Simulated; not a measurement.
# ZrCd (P4/nmm): charge-density difference against the sublattices, by script

Aim: a charge-density difference against the sublattices, for ZrCd (P4/nmm), run from a script.

All numbers are computed with an electronic-structure code through its Python package. Level of theory: DFT LDA, plane waves, PAW.

## 1. The structure

It takes space group P4/nmm (No. 129, tetragonal). The conventional cell has a = 3.103 Å, b = 3.103 Å, c = 9.073 Å, α = 90.00°, β = 90.00°, γ = 90.00°. Around Zr (site symmetry 4mm) lie 8 Zr at 3.10 to 3.17 Å and 4 Cd at 3.19 Å. Cd (site symmetry 4mm) is surrounded by 8 Cd at 3.08 to 3.10 Å and 4 Zr at 3.19 Å.

No structure file is read: the coordinates are typed or built in the script.

## 2. Script

Input file run_drho.py:

```python
from dataclasses import dataclass
import logging
import sys

import dft as az
import numpy as np

logging.basicConfig(stream=sys.stdout, format="%(levelname)s %(message)s")
logger = logging.getLogger("dft_job")
logger.setLevel(logging.INFO)


@dataclass(frozen=True)
class RunConfig:
    functional: str = "LDA"
    cutoff: int = 460
    kmesh: tuple[int, ...] = (7, 7, 3)


cfg = RunConfig()

VECTORS = np.array([
    [3.10284638, 0.0, 0.0],
    [0.0, 3.10284638, 0.0],
    [0.0, 0.0, 9.07331635],
])
SITES = [
    ("Zr", (0.0, 0.5, 0.87354415)),
    ("Zr", (0.5, 0.0, 0.12645585)),
    ("Cd", (0.0, 0.5, 0.38116583)),
    ("Cd", (0.5, 0.0, 0.61883417)),
]


def crystal_on(cell):
    crystal = az.Crystal(lattice=az.Lattice.of(cell))
    for symbol, position in SITES:
        crystal = crystal.atom(symbol, position)
    return crystal


def main() -> None:
    def solve(crystal):
        return (
            crystal.calculation()
            .functional(cfg.functional)
            .occupations(az.OccupationsMethod.FERMI_DIRAC, width=100 * az.meV)
            .basis(cfg.cutoff, grid_basis="typed")
            .kpoints(*cfg.kmesh)
            .density()
            .run(threads=1)
        )


    whole = solve(crystal_on(VECTORS))
    difference = whole.density().channels[0].density_e_per_ang3.copy()
    binding = whole.report["free_energy_ev"]
    for element in ["Zr", "Cd"]:
        part = az.Crystal(lattice=az.Lattice.of(VECTORS))
        for symbol, position in SITES:
            if symbol == element:
                part = part.atom(symbol, position)
        alone = solve(part)
        difference -= alone.density().channels[0].density_e_per_ang3
        binding -= alone.report["free_energy_ev"]
        logger.info(f"{element} sublattice: {alone.report['n_electrons']:g} electrons, {alone.report['n_iterations']} iterations")

    voxel = abs(np.linalg.det(VECTORS)) / difference.size
    logger.info(f"energy of the crystal less its unpolarised sublattices: {binding / len(SITES):.4f} eV/atom")
    logger.info(f"net charge of the difference {difference.sum() * voxel:.5f} e, charge rearranged {0.5 * np.abs(difference).sum() * voxel:.3f} e")
    logger.info(f"extremes {difference.min():.4f} and {difference.max():.4f} e/A^3")
    for (symbol, position) in SITES:
        index = tuple(int(round(p * n)) % n for p, n in zip(position, difference.shape))
        logger.info(f"  change of the pseudo-density at the grid point nearest {symbol}: {difference[index]:+.4f} e/A^3")


if __name__ == "__main__":
    main()
```

## 3. The calls as engine input

The engine receives this input (first run):

```yaml
crystal:
  lattice:
    - [3.10284638, 0.0, 0.0]
    - [0.0, 3.10284638, 0.0]
    - [0.0, 0.0, 9.07331635]
  atoms:
    - { symbol: Zr, position: [0.0, 0.5, 0.87354415] }
    - { symbol: Zr, position: [0.5, 0.0, 0.12645585] }
    - { symbol: Cd, position: [0.0, 0.5, 0.38116583] }
    - { symbol: Cd, position: [0.5, 0.0, 0.61883417] }
basis:
  ecutwfc: 460.0
  fft_grid_basis: typed
kpoints:
  mp_grid:
    grid: [7, 7, 3]
hamiltonian:
  xc: lda
scf:
  occupations:
    method: fermi_dirac
    width: 0.1
output:
  write_density: true
```

## 4. The run

The run is started by

```console
$ python run_drho.py
```

The program printed:

```text
INFO Zr sublattice: 24 electrons, 7 iterations
INFO Cd sublattice: 40 electrons, 7 iterations
INFO energy of the crystal less its unpolarised sublattices: -0.8977 eV/atom
INFO net charge of the difference 0.00000 e, charge rearranged 0.414 e
INFO extremes -0.0688 and 0.0495 e/A^3
INFO   change of the pseudo-density at the grid point nearest Zr: -0.0210 e/A^3
INFO   change of the pseudo-density at the grid point nearest Zr: -0.0210 e/A^3
INFO   change of the pseudo-density at the grid point nearest Cd: -0.0552 e/A^3
INFO   change of the pseudo-density at the grid point nearest Cd: -0.0552 e/A^3
```

Wall time 11 s (1 thread of Arm Neoverse N1, shared host); peak memory 0.43 GiB.

## 5. Inputs of later runs

The engine's inputs for the other runs:

Run 2, against run 1:

```diff
@@ -9,2 +8,0 @@
-    - { symbol: Cd, position: [0.0, 0.5, 0.38116583] }
-    - { symbol: Cd, position: [0.5, 0.0, 0.61883417] }
```

Run 3, against run 1:

```diff
@@ -7,2 +6,0 @@
-    - { symbol: Zr, position: [0.0, 0.5, 0.87354415] }
-    - { symbol: Zr, position: [0.5, 0.0, 0.12645585] }
```

## 6. What the script built

Run 3 starts from these 2 atoms:

```xyz
2
Lattice="3.103 0.000 0.000 0.000 3.103 0.000 0.000 0.000 9.073" Properties=species:S:1:pos:R:3 pbc="T T T"
Cd    0.000    1.551    3.458
Cd    1.551    0.000    5.615
```

## 7. The engine's runs

One row for each of the 3 runs:

```tsv
run	system	energy (eV/atom)	volume (Å³/atom)	SCF cycles	CPU time (s)
1	ZrCd (4 atoms)	-6097.8211	21.84	7	4.7
2	Zr (2 atoms)	-4076.4461	43.68	7	2.4
3	Cd (2 atoms)	-8117.4006	43.68	7	2.8
```

Energies are free energies F = E - TS of the smeared occupations. Totals carry meaning only in balanced differences at one level of theory.

## 8. Results

| quantity | value |
| --- | --- |
| crystal less its sublattices | -0.8977 eV/atom |
| runs compared | 3 |

All 3 runs converged. Reading the output:
- For a metal this k-point mesh is coarse: on a finer one energies can move by several to tens of meV an atom and pressures by half a GPa or more, differences at one mesh by less.
- Grid values close to the nuclei reflect the PAW or pseudopotential construction, not the all-electron fields.
- The structure comes from a database of computed cells and needn't be a stable or known phase.
- Charge moved counts every rearrangement, bonding and polarisation too, and is no transfer between atoms; the bare sublattices are artificial references.
